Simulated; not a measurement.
# SmAuSe3: from a guess to a relaxed structure, part 2 of 2

The task: take a trial cell of SmAuSe3 to zero force and stress.

DFT PBE, scalar-relativistic, plane waves, PAW; 4f electrons in the core of a trivalent norm-conserving potential. The steps go on from the part before.

## (5) Spin check on a coarse mesh

Contents of input.yaml:

```yaml
crystal:
  lattice:
    - [5.0566774025, 0.0, 0.0]
    - [0.0, 5.0566774025, 0.0]
    - [0.0, 0.0, 5.0566774025]
  atoms:
    - { symbol: Sm, position: [0.0, 0.0, 0.0] }
    - { symbol: Se, position: [0.0, 0.5, 0.5] }
    - { symbol: Se, position: [0.5, 0.0, 0.5] }
    - { symbol: Se, position: [0.5, 0.5, 0.0] }
    - { symbol: Au, position: [0.5, 0.5, 0.5], spin: 1.0 }
basis:
  ecutwfc: 690
kpoints:
  mp_grid: { grid: [4, 4, 4] }
hamiltonian:
  xc: pbe
  pseudopotentials:
    kind: paw
    paw: { Sm: "pseudopotentials/pbe/nc/lanthanide_3plus/Sm.nc.paw" }
scf:
  occupations: { method: gaussian, width: 0.1 }
  lower_state_search: "off"
output:
  forces: true
  stress: true
  eigenvalues: true
  populations: true
magnetization:
  spin_polarized: true
```

The run is started by

```bash
> dft run input.yaml --threads 1 --pin off --max-ram 2560MiB --backend cpu --events-out ev --progress --plain --runs-dir out
```

Log, shortened:

```text
[...]
SCF converged after 15 iterations
Magnetization: 0.0000 μB (39.0000 up, 39.0000 down)
Absolute magnetization: 0.0000 μB (∫|ρ↑−ρ↓|, with the PAW one-centre terms)
Spin contamination: 0.0000 ħ² per cell (⟨S²⟩ above its minimum at these occupations)
[...]
        0.000000       0.119135       0.000000
        0.000000       0.000000       0.119135
  P = ⅓ Tr σ = 0.1191 GPa (1.191 kbar)
--- Band table (eV; the first three rows and the last of 20) ---
[...]
--- Löwdin populations: 5 sites ---
  site symbol       q [e]    m [muB]
     0     Sm     10.0587    -0.0000
     1     Se     16.4773     0.0000
     2     Se     16.4773     0.0000
     3     Se     16.4773     0.0000
     4     Au     18.2478     0.0000
  spilling = 0.003352 (of n_electrons = 78.000000)
```

Wall time 52 s (1 thread of Arm Neoverse N1, shared host); peak memory 0.6 GiB.

Per atom:

| atom | Löwdin electrons |
| --- | --- |
| Sm1 | 10.06 |
| Se2 | 16.48 |
| Se3 | 16.48 |
| Se4 | 16.48 |
| Au5 | 18.25 |

The Löwdin counts miss 0.26 of the 78 electrons, which the atomic orbitals do not span, so they are no charges.

The same cell is solved with trial moments on Au. The largest site moment that stays is 0.00 μB and the cell's total 0.00 μB. The workflow keeps spin only above 0.25 μB on a site, so the next run goes without spin.

## (6) Relaxation on the finer mesh

The end of the coarse run is made exact in the group found at a tolerance of 0.06 Å and reduced to its primitive cell.

Edit input.yaml of step 5 so:

```diff
@@ -10,3 +10,3 @@
     - { symbol: Se, position: [0.5, 0.5, 0.0] }
-    - { symbol: Au, position: [0.5, 0.5, 0.5], spin: 1.0 }
+    - { symbol: Au, position: [0.5, 0.5, 0.5] }
 basis:
@@ -14,3 +14,3 @@
 kpoints:
-  mp_grid: { grid: [4, 4, 4] }
+  mp_grid: { grid: [8, 8, 8] }
 hamiltonian:
@@ -22,3 +22,2 @@
   occupations: { method: gaussian, width: 0.1 }
-  lower_state_search: "off"
 output:
@@ -27,4 +26,6 @@
   eigenvalues: true
-  populations: true
-magnetization:
-  spin_polarized: true
+relax:
+  adjacent_minimum: "off"
+  f_tol: 0.01
+  max_steps: 80
+  cell: { stress_tol: 0.05 }
```

The run is started by

```bash
> dft run input.yaml --threads 1 --pin off --max-ram 2560MiB --backend cpu --events-out ev --progress --plain --runs-dir out
```

Log:

```text
Warning: RAYON_NUM_THREADS=1 ignored (pool sized by the plan → 1); use --threads N
Sm: read from a norm-conserving record beside PAW files; such a site has no one-centre terms, and under a hybrid no exact exchange with its core (scaled_semilocal), whatever hamiltonian.pseudopotentials.frozen_core_exchange says
Engine: dft, aarch64-unknown-linux-gnu
Pseudopotentials: kind: paw
Pseudopotential: Sm, nc, valence charge 11, recommended cutoff 680.284656 eV (normal), <dir>
Pseudopotential: Se, paw, valence charge 16, recommended cutoff 420 eV (normal), Se.paw
Pseudopotential: Au, paw, valence charge 19, recommended cutoff 420 eV (normal), Au.paw
Functional definition: PBE
  parameter kappa = 0.804
  parameter beta = 0.06672455060314922
  exchange = pbe_x(kappa = kappa, mu = beta*pi^2/3)
  correlation = pbe_c(beta = beta)
Crystal: 5 atoms, lattice volume = 129.299 Å³
Basis set: ecut = 690 eV, 5377 PW (Γ), exchange–correlation on 90×90×90 points (8 copies of the dense FFT grid, shifted against one another)
Bands: 47, of which v1, the nominal top of the filled ones, is band 39 counted from 1 (38 counted from 0)
Symmetry: 48 space group operations
Space group: Pm-3m (ITA 221), of the structure as read, at distance tolerance 5.1e-5 Å
k-points: 35 of 512
Non-local potential: Sm, projectors of the file, l = 0: 2, l = 1: 2, l = 2: 2, l = 3: 1
Non-local potential: Se, projectors of the file, l = 0: 2, l = 1: 2, l = 2: 3, l = 3: 1
Non-local potential: Au, projectors of the file, l = 0: 3, l = 1: 2, l = 2: 2, l = 3: 1
PAW form: soft (Blöchl's): semilocal exchange-correlation on the pseudo side does not see the compensation charge
PAW one-centre angular grid: Se, 590 points (default); XC on 64 Gauss nodes
PAW one-centre angular grid: Au, 590 points (default); XC on 64 Gauss nodes
Initial density: superposition of atomic densities (chi_scale 0.1, normalization cell, long waves kept (reshape's long-wave potential 0.00 eV rms))
Initial wavefunctions: pseudopotential atomic-orbital guess
Functional: x = pbe(κ = 0.804, μ = 0.2195149727645171), c = pbe(β = 0.06672455060314922)
SCF iter   1: F=—  HF=-30655.685386 eV  |F-HF|=—  |Δ(HF+E_count)|=         —  Δρ=1.54e-1  dr2=9.25e1  ethr=3.10e-3  ⟨swp⟩=6.6  Hψ=5601  notcnv=0
preconditioner: auto → Kerker (q_TF=auto, 2.508 Å⁻¹)  [metal: Δε(μ)=0.040 eV  Ē_g=6.165 eV  σ=0.100 eV  W_gap=0.22  n_scr=32 (ndim 8)  ℏωp=18.5 eV  f_vac=0.000  D(μ)=7.39/eV (n_scr^D=80)]
SCF iter   2: F=—  HF=-30651.411455 eV  |F-HF|=—  |Δ(HF+E_count)|=    4.27e0  Δρ=6.41e-2  dr2=1.20e1  ethr=3.10e-3  ⟨swp⟩=3.0  Hψ=3009  notcnv=0  defer=34
SCF iter   3: F=—  HF=-30649.917448 eV  |F-HF|=—  |Δ(HF+E_count)|=    1.49e0  Δρ=3.42e-2  dr2=4.15e0  ethr=3.10e-3  ⟨swp⟩=2.0  Hψ=2425  notcnv=0  defer=37
SCF iter   4: F=—  HF=-30649.051076 eV  |F-HF|=—  |Δ(HF+E_count)|=   8.66e-1  Δρ=1.12e-2  dr2=6.27e-1  ethr=3.10e-3  ⟨swp⟩=2.2  Hψ=2559  notcnv=0  defer=40
SCF iter   5: F=—  HF=-30648.927034 eV  |F-HF|=—  |Δ(HF+E_count)|=   1.24e-1  Δρ=5.56e-3  dr2=1.75e-1  ethr=8.04e-4  ⟨swp⟩=2.6  Hψ=2867  notcnv=0  defer=45
SCF iter   6: F=—  HF=-30648.892426 eV  |F-HF|=—  |Δ(HF+E_count)|=   3.46e-2  Δρ=3.33e-3  dr2=5.79e-2  ethr=2.25e-4  ⟨swp⟩=2.7  Hψ=3015  notcnv=0  defer=45
SCF iter   7: F=—  HF=-30648.883666 eV  |F-HF|=—  |Δ(HF+E_count)|=   8.76e-3  Δρ=1.67e-3  dr2=1.36e-2  ethr=7.43e-5  ⟨swp⟩=1.8  Hψ=1672  notcnv=0  defer=45
SCF iter   8: F=—  HF=-30648.881315 eV  |F-HF|=—  |Δ(HF+E_count)|=   2.35e-3  Δρ=5.39e-4  dr2=1.36e-3  ethr=1.74e-5  ⟨swp⟩=2.0  Hψ=2041  notcnv=0  defer=45
SCF iter   9: F=—  HF=-30648.881118 eV  |F-HF|=—  |Δ(HF+E_count)|=   1.96e-4  Δρ=2.53e-4  dr2=3.09e-4  ethr=1.75e-6  ⟨swp⟩=1.7  Hψ=1758  notcnv=0  defer=45
SCF iter  10: F=—  HF=-30648.881049 eV  |F-HF|=—  |Δ(HF+E_count)|=   6.92e-5  Δρ=4.00e-5  dr2=4.16e-6  ethr=3.96e-7  ⟨swp⟩=2.0  Hψ=2104  notcnv=0  defer=45
SCF iter  11: F=—  HF=-30648.880998 eV  |F-HF|=—  |Δ(HF+E_count)|=   5.14e-5  Δρ=9.42e-6  dr2=1.24e-7  ethr=5.33e-9  ⟨swp⟩=3.0  Hψ=2433  notcnv=0  defer=45
SCF iter  12: F=-30648.880998 eV  HF=-30648.880998 eV  |F-HF|=1.81e-9  |Δ(HF+E_count)|=   1.26e-7  Δρ=2.95e-6  dr2=1.46e-8  ethr=1.28e-10  ⟨swp⟩=11.6  Hψ=7187  notcnv=0
SCF 1 converged in 12 iterations: F = -30648.880998 eV  dr2 = 1.46e-8
relax step   1: F+E_penalty+E_count = -30648.88099794 eV  Δ(F+E_penalty+E_count) = +0.000e0 eV  max|allowed force component| = 4.177e-28 eV/Å  Δτ_max = 0.0000 Å  P = -0.144 GPa  Ω = 129.299 Å³  (12 SCF iters, dr2 threshold 1.00e-7 eV, accepted)
Crystal: 5 atoms, lattice volume = 128.941 Å³
Initial density: handed on by an earlier stage of this run
Initial wavefunctions: those handed on with the density
iter 1 solved again at ethr=3.07e-7 eV; its pass at ethr=3.10e-3 eV (dr2=2.39e-4 eV) is discarded
SCF iter   1: F=—  HF=-30648.881228 eV  |F-HF|=—  |Δ(HF+E_count)|=         —  Δρ=2.63e-4  dr2=3.02e-4  ethr=3.07e-7  ⟨swp⟩=2.1  Hψ=6881  notcnv=0
preconditioner: auto → Kerker (q_TF=auto, 2.509 Å⁻¹)  [metal: Δε(μ)=0.064 eV  Ē_g=7.719 eV  σ=0.100 eV  W_gap=0.35  n_scr=32 (ndim 8)  ℏωp=18.5 eV  f_vac=0.002  D(μ)=1.60/eV (n_scr^D=6)]
SCF iter   2: F=—  HF=-30648.881176 eV  |F-HF|=—  |Δ(HF+E_count)|=   5.17e-5  Δρ=1.27e-4  dr2=9.34e-5  ethr=3.07e-7  ⟨swp⟩=1.8  Hψ=1747  notcnv=0
SCF iter   3: F=—  HF=-30648.881152 eV  |F-HF|=—  |Δ(HF+E_count)|=   2.42e-5  Δρ=4.89e-5  dr2=9.71e-6  ethr=1.20e-7  ⟨swp⟩=2.0  Hψ=2011  notcnv=0
SCF iter   4: F=—  HF=-30648.881104 eV  |F-HF|=—  |Δ(HF+E_count)|=   4.81e-5  Δρ=1.35e-5  dr2=4.88e-7  ethr=1.24e-8  ⟨swp⟩=2.1  Hψ=2291  notcnv=0
SCF iter   5: F=—  HF=-30648.881104 eV  |F-HF|=—  |Δ(HF+E_count)|=   5.05e-8  Δρ=5.50e-6  dr2=5.37e-8  ethr=6.26e-10  ⟨swp⟩=2.3  Hψ=2889  notcnv=0
SCF iter   6: F=-30648.881103 eV  HF=-30648.881103 eV  |F-HF|=4.58e-10  |Δ(HF+E_count)|=   3.99e-8  Δρ=2.61e-6  dr2=1.24e-8  ethr=6.65e-11  ⟨swp⟩=5.6  Hψ=5842  notcnv=0
SCF 2 converged in 6 iterations: F = -30648.881103 eV  dr2 = 1.24e-8
relax step   2: F+E_penalty+E_count = -30648.88110347 eV  Δ(F+E_penalty+E_count) = -1.055e-4 eV  max|allowed force component| = 1.757e-29 eV/Å  Δτ_max = 0.0000 Å  P = +0.054 GPa  Ω = 128.941 Å³  energy of the carried Pulay correction = +3.997e-6 eV  (6 SCF iters, dr2 threshold 5.19e-8 eV, accepted)
Crystal: 5 atoms, lattice volume = 129.038 Å³
iter 1 solved again at ethr=2.24e-8 eV; its pass at ethr=3.10e-3 eV (dr2=1.75e-5 eV) is discarded
SCF iter   1: F=—  HF=-30648.881170 eV  |F-HF|=—  |Δ(HF+E_count)|=         —  Δρ=7.22e-5  dr2=2.22e-5  ethr=2.24e-8  ⟨swp⟩=2.1  Hψ=6881  notcnv=0
preconditioner: auto → Kerker (q_TF=auto, 2.509 Å⁻¹)  [metal: Δε(μ)=0.070 eV  Ē_g=7.724 eV  σ=0.100 eV  W_gap=0.38  n_scr=32 (ndim 8)  ℏωp=18.5 eV  f_vac=0.002  D(μ)=1.58/eV (n_scr^D=6)]
SCF iter   2: F=—  HF=-30648.881167 eV  |F-HF|=—  |Δ(HF+E_count)|=   2.46e-6  Δρ=3.46e-5  dr2=6.72e-6  ethr=2.24e-8  ⟨swp⟩=1.9  Hψ=1777  notcnv=0
SCF iter   3: F=—  HF=-30648.881119 eV  |F-HF|=—  |Δ(HF+E_count)|=   4.85e-5  Δρ=1.34e-5  dr2=7.04e-7  ethr=8.61e-9  ⟨swp⟩=2.0  Hψ=2038  notcnv=0
SCF iter   4: F=—  HF=-30648.881119 eV  |F-HF|=—  |Δ(HF+E_count)|=   1.85e-7  Δρ=3.68e-6  dr2=3.59e-8  ethr=9.03e-10  ⟨swp⟩=2.2  Hψ=2520  notcnv=0
SCF iter   5: F=-30648.881119 eV  HF=-30648.881119 eV  |F-HF|=6.03e-9  |Δ(HF+E_count)|=   5.18e-9  Δρ=1.49e-6  dr2=3.96e-9  ethr=9.20e-12  ⟨swp⟩=5.1  Hψ=5764  notcnv=0
SCF 3 converged in 5 iterations: F = -30648.881119 eV  dr2 = 3.96e-9
relax step   3: F+E_penalty+E_count = -30648.88111855 eV  Δ(F+E_penalty+E_count) = -1.508e-5 eV  max|allowed force component| = 2.372e-29 eV/Å  Δτ_max = 0.0000 Å  P = -0.000 GPa  Ω = 129.038 Å³  energy of the carried Pulay correction = +2.915e-6 eV  (5 SCF iters, dr2 threshold 7.18e-9 eV, accepted)
Initial wavefunctions: pseudopotential atomic-orbital guess (no wavefunctions were taken with the density)
iter 1 solved again at ethr=4.60e-8 eV; its pass at ethr=3.10e-3 eV (dr2=3.58e-5 eV) is discarded
SCF iter   1: F=—  HF=-30648.881165 eV  |F-HF|=—  |Δ(HF+E_count)|=         —  Δρ=1.67e-6  dr2=4.31e-9  ethr=4.60e-8  ⟨swp⟩=5.0  Hψ=10655  notcnv=0
eigensolver tolerance schedule: the retry pair's looser diagonalisation over-reported the residual by 8310.21 of it (diagonalisation noise at 0.14 of the residual, at the tolerance the schedule requests for it); recorded, not acted on — ethr = c·dr2/N_el stays at c = 1.0e-1
preconditioner: auto → Kerker (q_TF=auto, 2.509 Å⁻¹)  [metal: Δε(μ)=0.069 eV  Ē_g=7.722 eV  σ=0.100 eV  W_gap=0.37  n_scr=32 (ndim 8)  ℏωp=18.5 eV  f_vac=0.002  D(μ)=1.58/eV (n_scr^D=6)]
SCF iter   2: F=—  HF=-30648.881116 eV  |F-HF|=—  |Δ(HF+E_count)|=   4.88e-5  Δρ=9.47e-7  dr2=2.11e-9  ethr=5.53e-12  ⟨swp⟩=3.9  Hψ=4600  notcnv=0
SCF iter   3: F=—  HF=-30648.881116 eV  |F-HF|=—  |Δ(HF+E_count)|=  1.09e-10  Δρ=6.22e-7  dr2=1.16e-9  ethr=2.70e-12  ⟨swp⟩=1.3  Hψ=1659  notcnv=0
SCF iter   4: F=-30648.881116 eV  HF=-30648.881116 eV  |F-HF|=1.09e-11  |Δ(HF+E_count)|=  2.18e-11  Δρ=1.55e-7  dr2=3.54e-11  ethr=1.00e-12  ⟨swp⟩=5.5  Hψ=7465  notcnv=0
SCF 4 converged in 4 iterations: F = -30648.881116 eV  dr2 = 3.54e-11
relax step   4: F+E_penalty+E_count = -30648.88111574 eV  Δ(F+E_penalty+E_count) = +2.808e-6 eV  max|allowed force component| = 3.313e-29 eV/Å  Δτ_max = 0.0000 Å  P = -0.000 GPa  Ω = 129.038 Å³  stress off target by 1.91e-4 GPa  SCF on the basis re-selected at this cell (its energy is not comparable with the rows above)  (4 SCF iters)
basis re-selected at this cell: Δ(F+E_penalty+E_count) = +2.808e-6 eV, ΔP = -0.000 GPa vs the last step (what re-selecting the basis moved, of the pressure what is left beyond the Pulay correction that the steps carried, after the strain that the cell walked since its last selection, with what the two solves' SCF thresholds leave and, on support functions, any second-order correction that the steps lacked; it is no measure of the basis error at this ecutwfc). This SCF's stress stands 1.91e-4 GPa from its target on what of the cell is left free (relax.cell.stress_tol is 5.00e-2 GPa) and its largest allowed force component is 3.31e-29 eV/Å (relax.f_tol is 1.00e-2 eV/Å): within both
SCF converged after 4 iterations
Free energy (F): -30648.881116 eV
Harris-Foulkes:  -30648.881116 eV  (|F-HF|=1.09e-11)
Internal energy: -30648.873193 eV  (E = F + TS)
E sigma→0 (E₀):  -30648.877154 eV
Entropy (-TS):   -0.007923 eV (-1.585 meV/atom)
Fermi energy:    10.180227 eV
--- Per-component energies (eV) ---
  E_band       = -1565.458572
  E_kinetic    = 1212.987070
  E_local      = -11359.227614  (includes V_loc(G=0)·N_el)
  E_nonlocal   = -1680.050173
  E_hartree    = 5360.765365
  E_xc         = -810.995752
  E_vxc        = -754.968135  (∫ρ·V_xc dr)
  E_paw        = -15440.990835  (= ΣΔE_a)
  E_vpaw       = 294.270036  (= ΣTr[D̂ρ^β])
  E_aug_tail   = -0.000131  (compensation charges beyond the density's cutoff)
  E_ewald      = -7931.361122
  E_smearing   = -0.007923  (= −TS)
  E_closure    = -0.000000  (closes the sum)
  Σ components = -30648.881116   (vs F -30648.881116, Δ=0.00e0)
--- Forces (eV/Å), atoms counted from 1 ---
  atom   1  Sm    -0.00000000    -0.00000000    -0.00000000
  atom   2  Se    -0.00000000     0.00000000    -0.00000000
  atom   3  Se    -0.00000000    -0.00000000     0.00000000
  atom   4  Se     0.00000000     0.00000000     0.00000000
  atom   5  Au     0.00000000     0.00000000     0.00000000
  max |Σ_I F_I| component: 3.42e-29 eV/Å
--- Stress (GPa, compression-positive) ---
       -0.000191      -0.000000       0.000000
       -0.000000      -0.000191       0.000000
        0.000000       0.000000      -0.000191
  P = ⅓ Tr σ = -0.0002 GPa (-0.002 kbar)
--- Band table (eV; the first three rows and the last of 35) ---
  k-point 0: bands = ["-95.9827", "-47.4336", "-47.4336", "-47.4336", "-37.1905", "-37.1897", "-37.1897", "-37.1372", "-37.1372", "-37.1372", "-37.1350", "-37.1350", "-37.1350", "-36.9958", "-36.9958", "-36.9958", "-36.9950", "-36.9950", "-36.9940", "-32.7318", "-11.9136", "-11.9136", "-11.9136", "-3.6765", "-2.1876", "-2.1876", "5.3983", "5.3983", "5.3983", "5.8957", "5.8957", "5.8957", "6.3676", "6.3676", "8.9584", "8.9584", "8.9584", "9.6357", "9.6357", "9.6357", "10.0006", "11.0286", "11.0286", "11.6160", "11.6160", "11.6160", "12.0663"]
  k-point 1: bands = ["-95.9827", "-47.4337", "-47.4336", "-47.4336", "-37.1904", "-37.1897", "-37.1896", "-37.1372", "-37.1371", "-37.1371", "-37.1351", "-37.1351", "-37.1350", "-36.9958", "-36.9958", "-36.9958", "-36.9950", "-36.9950", "-36.9940", "-32.7318", "-11.9159", "-11.9134", "-11.9134", "-3.6196", "-2.1971", "-2.1831", "5.1262", "5.3115", "5.3115", "5.4004", "5.9717", "5.9717", "6.3709", "6.9060", "8.7037", "8.9240", "8.9240", "9.2294", "9.5924", "9.5924", "10.4330", "11.1612", "11.3870", "11.6167", "11.8422", "11.8422", "12.6784"]
  k-point 2: bands = ["-95.9827", "-47.4339", "-47.4336", "-47.4336", "-37.1903", "-37.1897", "-37.1890", "-37.1372", "-37.1369", "-37.1369", "-37.1353", "-37.1353", "-37.1350", "-36.9958", "-36.9958", "-36.9958", "-36.9950", "-36.9949", "-36.9941", "-32.7317", "-11.9213", "-11.9129", "-11.9129", "-3.4679", "-2.2322", "-2.1723", "4.2439", "5.1626", "5.1626", "5.4056", "6.0878", "6.0878", "6.3799", "7.1825", "8.2631", "8.7346", "8.8941", "8.8941", "9.4756", "9.4756", "11.2837", "11.6183", "11.6680", "12.0929", "12.3972", "12.3972", "13.9600"]
  k-point 34: bands = ["-95.9828", "-47.4343", "-47.4343", "-47.4343", "-37.1882", "-37.1882", "-37.1882", "-37.1362", "-37.1362", "-37.1362", "-37.1359", "-37.1359", "-37.1359", "-36.9961", "-36.9956", "-36.9956", "-36.9947", "-36.9947", "-36.9947", "-32.7312", "-11.9231", "-11.9231", "-11.9231", "-2.2457", "-2.2457", "-2.2457", "2.6735", "3.6092", "3.6092", "4.4666", "4.4666", "4.4666", "8.0616", "8.0616", "8.0616", "10.4139", "10.4139", "10.4139", "11.4567", "11.7799", "11.7799", "11.7799", "12.2764", "12.2764", "13.3452", "13.3452", "16.0819"]
--- Relaxed structure (3 steps of the walk, 3 accepted, 1 SCFs on fresh bases) ---
  F+E_penalty+E_count = -30648.88111574 eV   max|allowed force component| = 3.313e-29 eV/Å   (the final SCF, on the basis selected at the relaxed cell)
  cell:  # Å, volume = 129.0379 Å³
    - [5.0532696769228505, -1.6300188331402388e-35, -3.209883240645393e-35]
    - [-1.6300188331402388e-35, 5.0532696769228505, 0.0]
    - [-3.209883240645393e-35, 0.0, 5.0532696769228505]
  atoms:
    - { symbol: Sm, position: [-1.1426059788797378e-35, 9.204325940658654e-36, 2.063038572884803e-36] }
    - { symbol: Se, position: [3.062818804343953e-35, 0.5, 0.5] }
    - { symbol: Se, position: [0.5, -1.6980394407732427e-35, 0.5] }
    - { symbol: Se, position: [0.5, 0.5, -3.1739054967547334e-37] }
    - { symbol: Au, position: [0.5, 0.5, 0.5] }
```

It took 3 min on 1 thread of Arm Neoverse N1, shared host; peak memory 0.63 GiB.

The steps of the relaxation:

```
step  energy from step 1 (eV/cell)  largest force component (eV/Å)  pressure (GPa)  volume (Å³)
   1                        0.0000                          0.0000           -0.14       129.30
   2                       -0.0001                          0.0000            0.05       128.94
   3                       -0.0001                          0.0000            0.00       129.04
   4                       -0.0001                          0.0000            0.00       129.04
```

Step 1 is the start. Step 4 repeats the geometry before it on a plane-wave basis chosen anew for that cell, so its energy need not be comparable with the rows above.

|  | before | after | change |
| --- | --- | --- | --- |
| a (Å) | 5.057 | 5.053 | -0.1 % |
| b (Å) | 5.057 | 5.053 | -0.1 % |
| c (Å) | 5.057 | 5.053 | -0.1 % |
| volume (Å³/atom) | 25.86 | 25.81 | -0.2 % |
| shortest distance (Å) | 2.528 | 2.527 | -0.1 % |
| space group (0.01 Å) | Pm-3m | Pm-3m | same |

Forces and stress were held to the start's 48 operations: a distortion of lower symmetry was not tested.

## (7) Results

The summary covers parts 1 to 2. Changes of volume or cell count from the first structure of part 1.

```
                              quantity                                                                      value
symmetry at the end (tolerance 0.05 Å)                                                space group Pm-3m (No. 221)
                     conventional cell  a = 5.053 Å, b = 5.053 Å, c = 5.053 Å, α = 90.00°, β = 90.00°, γ = 90.00°
                                volume                                                              25.81 Å³/atom
              energy over the elements                                                              -0.42 eV/atom
                       gap on the mesh                                                               none (metal)
```

What this shows: The space group Pm-3m (No. 221) is kept, and the volume per atom grows by 15.6 % from the first guess. It lies below the elements, which doesn't yet make it stable: competing phases were not computed in this session. No finished test with a distortion of lower symmetry is shown, so the end may be a saddle point. Spin-orbit coupling is left out for Au, Sm. The lanthanide's 4f electrons sit in the core of its potential, so it is trivalent by construction and shows no f bands or moments. Other magnetic orders were not searched.
